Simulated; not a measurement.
# Mn2Al3: further runs on the relaxed cell

Aim: for Mn2Al3, compare with the cell as listed.

Computed with an electronic-structure code (DFT PBEsol, scalar-relativistic, plane waves, PAW, unless a step's input says otherwise).

### 1 The structure to begin with

It takes space group P4_132 (No. 213, cubic). Conventional cell: a = 6.333 Å, b = 6.333 Å, c = 6.333 Å, α = 90.00°, β = 90.00°, γ = 90.00°. Around Mn (site symmetry 3) lie 3 Mn at 2.34 Å and 9 Al at 2.58 to 2.70 Å. Al (site symmetry 2) has 6 Mn at 2.58 to 2.70 Å and 6 Al at 2.66 Å in its first shell of neighbours.

Coordinates:

```cif
data_structure
_symmetry_space_group_name_H-M 'P 1'
_symmetry_Int_Tables_number 1
_cell_length_a 6.3335
_cell_length_b 6.3335
_cell_length_c 6.3335
_cell_angle_alpha 90.000
_cell_angle_beta 90.000
_cell_angle_gamma 90.000
_cell_volume 254.05
loop_
_atom_site_label
_atom_site_type_symbol
_atom_site_fract_x
_atom_site_fract_y
_atom_site_fract_z
_atom_site_occupancy
Mn1 Mn 0.17865 0.82135 0.32135 1
Mn2 Mn 0.32135 0.17865 0.82135 1
Mn3 Mn 0.82135 0.32135 0.17865 1
Mn4 Mn 0.67865 0.67865 0.67865 1
Mn5 Mn 0.57135 0.42865 0.92865 1
Mn6 Mn 0.42865 0.92865 0.57135 1
Mn7 Mn 0.92865 0.57135 0.42865 1
Mn8 Mn 0.07135 0.07135 0.07135 1
Al1 Al 0.79633 0.95367 0.37500 1
Al2 Al 0.70367 0.04633 0.87500 1
Al3 Al 0.20367 0.45367 0.12500 1
Al4 Al 0.29633 0.54633 0.62500 1
Al5 Al 0.95367 0.37500 0.79633 1
Al6 Al 0.04633 0.87500 0.70367 1
Al7 Al 0.45367 0.12500 0.20367 1
Al8 Al 0.54633 0.62500 0.29633 1
Al9 Al 0.37500 0.79633 0.95367 1
Al10 Al 0.87500 0.70367 0.04633 1
Al11 Al 0.12500 0.20367 0.45367 1
Al12 Al 0.62500 0.29633 0.54633 1
```

It goes back to an entry of the Materials Project, which need not be the stable form.

It is the result of an earlier relaxation at this level (volume 12.70 Å³/atom; gap on the mesh: none (metal)).

### 2 The cell as listed, for comparison

Contents of input.yaml:

```yaml
crystal:
  lattice:
    - [6.33347146, 0.0, 0.0]
    - [0.0, 6.33347146, 0.0]
    - [0.0, 0.0, 6.33347146]
  atoms:
    - { symbol: Mn, position: [0.1785708, 0.8214292, 0.3214292] }
    - { symbol: Mn, position: [0.3214292, 0.1785708, 0.8214292] }
    - { symbol: Mn, position: [0.8214292, 0.3214292, 0.1785708] }
    - { symbol: Mn, position: [0.6785708, 0.6785708, 0.6785708] }
    - { symbol: Mn, position: [0.5714292, 0.4285708, 0.9285708] }
    - { symbol: Mn, position: [0.4285708, 0.9285708, 0.5714292] }
    - { symbol: Mn, position: [0.9285708, 0.5714292, 0.4285708] }
    - { symbol: Mn, position: [0.0714292, 0.0714292, 0.0714292] }
    - { symbol: Al, position: [0.79587916, 0.95412084, 0.375] }
    - { symbol: Al, position: [0.70412084, 0.04587916, 0.875] }
    - { symbol: Al, position: [0.20412084, 0.45412084, 0.125] }
    - { symbol: Al, position: [0.29587916, 0.54587916, 0.625] }
    - { symbol: Al, position: [0.95412084, 0.375, 0.79587916] }
    - { symbol: Al, position: [0.04587916, 0.875, 0.70412084] }
    - { symbol: Al, position: [0.45412084, 0.125, 0.20412084] }
    - { symbol: Al, position: [0.54587916, 0.625, 0.29587916] }
    - { symbol: Al, position: [0.375, 0.79587916, 0.95412084] }
    - { symbol: Al, position: [0.875, 0.70412084, 0.04587916] }
    - { symbol: Al, position: [0.125, 0.20412084, 0.45412084] }
    - { symbol: Al, position: [0.625, 0.29587916, 0.54587916] }
basis:
  ecutwfc: 420
kpoints:
  mp_grid: { grid: [6, 6, 6] }
hamiltonian:
  xc: pbesol
scf:
  occupations: { method: gaussian, width: 0.1 }
output:
  forces: true
  stress: true
  eigenvalues: true
  populations: true
```

The run is started by

```bash
> dft run input.yaml --threads 4 --pin off --max-ram 10240MiB --backend cpu --events-out ev --progress --plain --runs-dir out
```

The log of the run:

```text
Warning: RAYON_NUM_THREADS=4 ignored (pool sized by the plan → 4); use --threads N
Engine: dft, x86_64-unknown-linux-gnu
Pseudopotentials: kind: paw
Pseudopotential: Mn, paw, valence charge 15, recommended cutoff 420 eV (normal), Mn.paw
Pseudopotential: Al, paw, valence charge 3, recommended cutoff 420 eV (normal), Al.paw
Functional definition: PBEsol
  exchange = pbesol_x
  correlation = pbesol_c
Crystal: 20 atoms, lattice volume = 254.054 Å³
Basis set: ecut = 420 eV, 4945 PW (Γ), exchange–correlation on 90×90×90 points (8 copies of the dense FFT grid, shifted against one another)
Bands: 98, of which v1, the nominal top of the filled ones, is band 78 counted from 1 (77 counted from 0)
Symmetry: 24 space group operations
Space group: P4132 (ITA 213), of the structure as read, at distance tolerance 6.3e-5 Å
k-points: 20 of 216
Non-local potential: Mn, projectors of the file, l = 0: 3, l = 1: 2, l = 2: 3, l = 3: 1
Non-local potential: Al, projectors of the file, l = 0: 2, l = 1: 2, l = 2: 1
PAW form: soft (Blöchl's): semilocal exchange-correlation on the pseudo side does not see the compensation charge
PAW frozen core: Mn, regenerated for the run's functional, and the local potential with it (the file was generated under x = pbe(κ = 0.804, μ = 0.2195149727645171), c = pbe(β = 0.06672455060314922))
PAW frozen core: Al, regenerated for the run's functional, and the local potential with it (the file was generated under x = pbe(κ = 0.804, μ = 0.2195149727645171), c = pbe(β = 0.06672455060314922))
PAW one-centre angular grid: Mn, 590 points (default); XC on 64 Gauss nodes
PAW one-centre angular grid: Al, 110 points (default); XC on 64 Gauss nodes
Initial density: superposition of atomic densities (neutral atoms: chi_scale 0, normalization atom), corrected by the library's trained network
Initial wavefunctions: pseudopotential atomic-orbital guess
Functional: x = pbesol(κ = 0.804, μ = 0.12345679012345678), c = pbesol(β = 0.046)
SCF iter   1: F=—  HF=-37249.888765 eV  |F-HF|=—  |Δ(HF+E_count)|=         —  Δρ=1.30e-2  dr2=1.88e-1  ethr=1.77e-3  ⟨swp⟩=7.0  Hψ=7797  notcnv=0
preconditioner: auto → Kerker (q_TF=auto, 2.515 Å⁻¹)  [metal: Δε(μ)=0.011 eV  Ē_g=4.754 eV  σ=0.100 eV  W_gap=0.06  n_scr=80 (ndim 8)  ℏωp=22.3 eV  f_vac=0.000  D(μ)=8.35/eV (n_scr^D=80)]
SCF iter   2: F=—  HF=-37249.844979 eV  |F-HF|=—  |Δ(HF+E_count)|=   4.38e-2  Δρ=6.23e-3  dr2=5.78e-2  ethr=1.20e-4  ⟨swp⟩=2.8  Hψ=4011  notcnv=0  defer=172
SCF iter   3: F=—  HF=-37249.827758 eV  |F-HF|=—  |Δ(HF+E_count)|=   1.72e-2  Δρ=1.40e-3  dr2=9.07e-3  ethr=3.71e-5  ⟨swp⟩=2.0  Hψ=2905  notcnv=0  defer=172
SCF iter   4: F=—  HF=-37249.826665 eV  |F-HF|=—  |Δ(HF+E_count)|=   1.09e-3  Δρ=3.75e-4  dr2=9.08e-4  ethr=5.81e-6  ⟨swp⟩=2.0  Hψ=2300  notcnv=0  defer=172
SCF iter   5: F=—  HF=-37249.826374 eV  |F-HF|=—  |Δ(HF+E_count)|=   2.91e-4  Δρ=1.91e-4  dr2=1.13e-4  ethr=5.82e-7  ⟨swp⟩=2.0  Hψ=2736  notcnv=0  defer=172
SCF iter   6: F=—  HF=-37249.826345 eV  |F-HF|=—  |Δ(HF+E_count)|=   2.82e-5  Δρ=4.80e-5  dr2=5.22e-6  ethr=7.23e-8  ⟨swp⟩=2.0  Hψ=2560  notcnv=0  defer=172
SCF iter   7: F=—  HF=-37249.826275 eV  |F-HF|=—  |Δ(HF+E_count)|=   7.04e-5  Δρ=1.59e-5  dr2=7.10e-7  ethr=3.35e-9  ⟨swp⟩=2.1  Hψ=2967  notcnv=0  defer=172
SCF iter   8: F=-37249.826275 eV  HF=-37249.826275 eV  |F-HF|=2.28e-9  |Δ(HF+E_count)|=   8.65e-8  Δρ=1.06e-6  dr2=3.19e-9  ethr=6.41e-11  ⟨swp⟩=9.3  Hψ=8252  notcnv=0
SCF 1 converged in 8 iterations: F = -37249.826275 eV  dr2 = 3.19e-9
SCF converged after 8 iterations
Free energy (F): -37249.826275 eV
Harris-Foulkes:  -37249.826275 eV  (|F-HF|=2.28e-9)
Internal energy: -37249.782725 eV  (E = F + TS)
E sigma→0 (E₀):  -37249.804500 eV
Entropy (-TS):   -0.043550 eV (-2.177 meV/atom)
Fermi energy:    13.222088 eV
--- Per-component energies (eV) ---
  E_band       = -1806.284730
  E_kinetic    = 2791.935542
  E_local      = -21842.354919  (includes V_loc(G=0)·N_el)
  E_nonlocal   = 2038.927699
  E_hartree    = 9583.073807
  E_xc         = -1406.960236
  E_vxc        = -1551.634372  (∫ρ·V_xc dr)
  E_paw        = -15608.434515  (= ΣΔE_a)
  E_vpaw       = -2409.308734  (= ΣTr[D̂ρ^β])
  E_aug_tail   = -0.000105  (compensation charges beyond the density's cutoff)
  E_ewald      = -12807.556869
  E_core_change = 1.586871  (= ΣΔE_core)
  E_smearing   = -0.043550  (= −TS)
  E_closure    = 0.000000  (closes the sum)
  Σ components = -37249.826275   (vs F -37249.826275, Δ=0.00e0)
--- Forces (eV/Å), atoms counted from 1 ---
  atom   1  Mn    -0.00990420     0.00990420     0.00990420
  atom   2  Mn     0.00990420    -0.00990420     0.00990420
  atom   3  Mn     0.00990420     0.00990420    -0.00990420
  atom   4  Mn    -0.00990420    -0.00990420    -0.00990420
  atom   5  Mn     0.00990420    -0.00990420    -0.00990420
  atom   6  Mn    -0.00990420    -0.00990420     0.00990420
  atom   7  Mn    -0.00990420     0.00990420    -0.00990420
  atom   8  Mn     0.00990420     0.00990420     0.00990420
  atom   9  Al     0.04466210    -0.04466210     0.00000000
  atom  10  Al    -0.04466210     0.04466210    -0.00000000
  atom  11  Al    -0.04466210    -0.04466210     0.00000000
  atom  12  Al     0.04466210     0.04466210    -0.00000000
  atom  13  Al    -0.04466210     0.00000000     0.04466210
  atom  14  Al     0.04466210     0.00000000    -0.04466210
  atom  15  Al    -0.04466210     0.00000000    -0.04466210
  atom  16  Al     0.04466210     0.00000000     0.04466210
  atom  17  Al     0.00000000     0.04466210    -0.04466210
  atom  18  Al     0.00000000    -0.04466210     0.04466210
  atom  19  Al     0.00000000    -0.04466210    -0.04466210
  atom  20  Al     0.00000000     0.04466210     0.04466210
  max |Σ_I F_I| component: 6.25e-17 eV/Å
--- Stress (GPa, compression-positive) ---
       -0.057170       0.000000       0.000000
        0.000000      -0.057170       0.000000
        0.000000       0.000000      -0.057170
  P = ⅓ Tr σ = -0.0572 GPa (-0.572 kbar)
--- Band table (eV; the first three rows and the last of 20) ---
  k-point 0: bands = ["-65.6762", "-65.6255", "-65.6255", "-65.6255", "-65.5745", "-65.5745", "-65.5745", "-65.5234", "-34.8400", "-34.8400", "-34.8281", "-34.8281", "-34.8281", "-34.6610", "-34.6610", "-34.6610", "-34.5301", "-34.5301", "-34.5301", "-34.4202", "-34.3923", "-34.3923", "-34.3923", "-34.3584", "-34.3584", "-34.3584", "-34.3457", "-34.3136", "-34.3136", "-34.3084", "-34.3084", "-34.3084", "1.9918", "5.1600", "5.1600", "5.1600", "5.8478", "5.8478", "5.8478", "8.0245", "8.0245", "8.0245", "8.5926", "8.5926", "8.6286", "8.6286", "8.6286", "9.1851", "9.2995", "9.2995", "9.2995", "9.9616", "9.9616", "9.9616", "10.3976", "10.5749", "10.5749", "10.7241", "10.7241", "10.7241", "11.2668", "11.2668", "11.2668", "11.4668", "11.4668", "11.6104", "11.6104", "11.6104", "11.7829", "12.3118", "12.3118", "12.3118", "12.3511", "12.3511", "12.3511", "12.6462", "12.6462", "12.6462", "13.4785", "13.4785", "13.6114", "13.6114", "13.6114", "13.8828", "13.8828", "13.8828", "14.2585", "14.2585", "14.2685", "14.5400", "14.5857", "14.5857", "14.5857", "15.1981", "15.1981", "15.1981", "16.0117", "16.0117"]
  k-point 1: bands = ["-65.6745", "-65.6386", "-65.6237", "-65.6123", "-65.5877", "-65.5763", "-65.5613", "-65.5251", "-34.8396", "-34.8383", "-34.8309", "-34.8263", "-34.8222", "-34.7023", "-34.6579", "-34.6220", "-34.5683", "-34.5337", "-34.4930", "-34.4227", "-34.3915", "-34.3896", "-34.3879", "-34.3617", "-34.3609", "-34.3550", "-34.3460", "-34.3157", "-34.3135", "-34.3128", "-34.3117", "-34.3048", "2.0966", "4.4161", "5.2419", "5.4822", "5.6940", "5.9114", "6.5843", "7.3467", "7.5690", "8.0724", "8.2733", "8.5897", "8.7708", "8.8150", "8.8798", "9.2107", "9.4557", "9.5763", "9.6658", "9.8345", "9.8509", "9.9822", "10.0586", "10.5933", "10.6038", "10.6599", "10.7139", "10.8751", "11.1492", "11.3998", "11.4045", "11.4523", "11.5536", "11.5673", "11.6687", "11.6724", "11.7759", "12.1730", "12.2278", "12.2733", "12.3195", "12.3618", "12.4193", "12.6445", "12.7033", "12.8023", "13.4986", "13.5003", "13.5069", "13.6335", "13.6589", "13.8291", "14.0514", "14.0996", "14.2091", "14.2322", "14.3268", "14.4465", "14.5297", "14.6214", "14.6707", "15.0091", "15.0400", "15.0730", "16.3358", "16.3648"]
  k-point 2: bands = ["-65.6694", "-65.6509", "-65.6187", "-65.6000", "-65.6000", "-65.5814", "-65.5490", "-65.5302", "-34.8385", "-34.8340", "-34.8340", "-34.8266", "-34.8048", "-34.7423", "-34.6479", "-34.6027", "-34.5886", "-34.5444", "-34.4626", "-34.4296", "-34.3864", "-34.3841", "-34.3808", "-34.3694", "-34.3584", "-34.3517", "-34.3471", "-34.3273", "-34.3181", "-34.3180", "-34.3079", "-34.3034", "2.4080", "3.6017", "5.4778", "5.7369", "5.8490", "6.0469", "6.6385", "6.9397", "7.5190", "7.5549", "7.7971", "8.7395", "8.7756", "8.9295", "9.3604", "9.3777", "9.4818", "9.6465", "9.7764", "9.8592", "9.9001", "9.9810", "10.0338", "10.4755", "10.6201", "10.6325", "10.9716", "11.0825", "11.1701", "11.3511", "11.4009", "11.4292", "11.4921", "11.5626", "11.6826", "11.8207", "12.0051", "12.0206", "12.0235", "12.2328", "12.2808", "12.3284", "12.3531", "12.5650", "13.0154", "13.0728", "13.4628", "13.5130", "13.5319", "13.6135", "13.6910", "13.8987", "14.0174", "14.0270", "14.2419", "14.2763", "14.3068", "14.4381", "14.6339", "14.7066", "14.8453", "14.8776", "14.9479", "15.0409", "16.4885", "16.6371"]
  k-point 19: bands = ["-65.6441", "-65.6441", "-65.6441", "-65.6441", "-65.5558", "-65.5558", "-65.5558", "-65.5558", "-34.8249", "-34.8249", "-34.8249", "-34.8249", "-34.7393", "-34.7393", "-34.7393", "-34.7393", "-34.4707", "-34.4707", "-34.4707", "-34.4707", "-34.3747", "-34.3747", "-34.3747", "-34.3747", "-34.3388", "-34.3388", "-34.3388", "-34.3388", "-34.3286", "-34.3286", "-34.3286", "-34.3286", "4.3386", "4.3386", "4.3386", "4.3386", "5.1641", "5.1641", "5.1641", "5.1641", "9.1441", "9.1441", "9.1441", "9.1441", "9.5697", "9.5697", "9.5697", "9.5697", "9.8963", "9.8963", "9.8963", "9.8963", "10.2000", "10.2000", "10.2000", "10.2000", "10.5585", "10.5585", "10.5585", "10.5585", "11.0569", "11.0569", "11.0569", "11.0569", "11.8771", "11.8771", "11.8771", "11.8771", "11.9012", "11.9012", "11.9012", "11.9012", "12.6700", "12.6700", "12.6700", "12.6700", "13.3272", "13.3272", "13.3272", "13.3272", "13.7901", "13.7901", "13.7901", "13.7901", "14.4875", "14.4875", "14.4875", "14.4875", "14.6179", "14.6179", "14.6179", "14.6179", "15.1544", "15.1544", "15.1544", "15.1544", "15.7785", "15.7785"]
--- Löwdin populations: 20 sites ---
  site symbol       q [e]
     0     Mn     14.6789
     1     Mn     14.6789
     2     Mn     14.6789
     3     Mn     14.6789
     4     Mn     14.6789
     5     Mn     14.6789
     6     Mn     14.6789
     7     Mn     14.6789
     8     Al      3.1042
     9     Al      3.1042
    10     Al      3.1042
    11     Al      3.1042
    12     Al      3.1042
    13     Al      3.1042
    14     Al      3.1042
    15     Al      3.1042
    16     Al      3.1042
    17     Al      3.1042
    18     Al      3.1042
    19     Al      3.1042
  spilling = 0.008447 (of n_electrons = 156.000000)
```

It took 8.6 s on 4 threads of Intel Xeon 6975P-C (Granite Rapids), shared host; peak memory 1 GiB.

Site by site:

```tsv
atom	Löwdin electrons
Mn1	14.68
Mn2	14.68
Mn3	14.68
Mn4	14.68
Mn5	14.68
Mn6	14.68
Mn7	14.68
Mn8	14.68
Al9	3.10
Al10	3.10
Al11	3.10
Al12	3.10
Al13	3.10
Al14	3.10
Al15	3.10
Al16	3.10
Al17	3.10
Al18	3.10
Al19	3.10
Al20	3.10
```

The Löwdin counts miss 1.32 of the 156 electrons, which the atomic orbitals do not span, so they are no charges.

(Continued in part 2 of 2.)
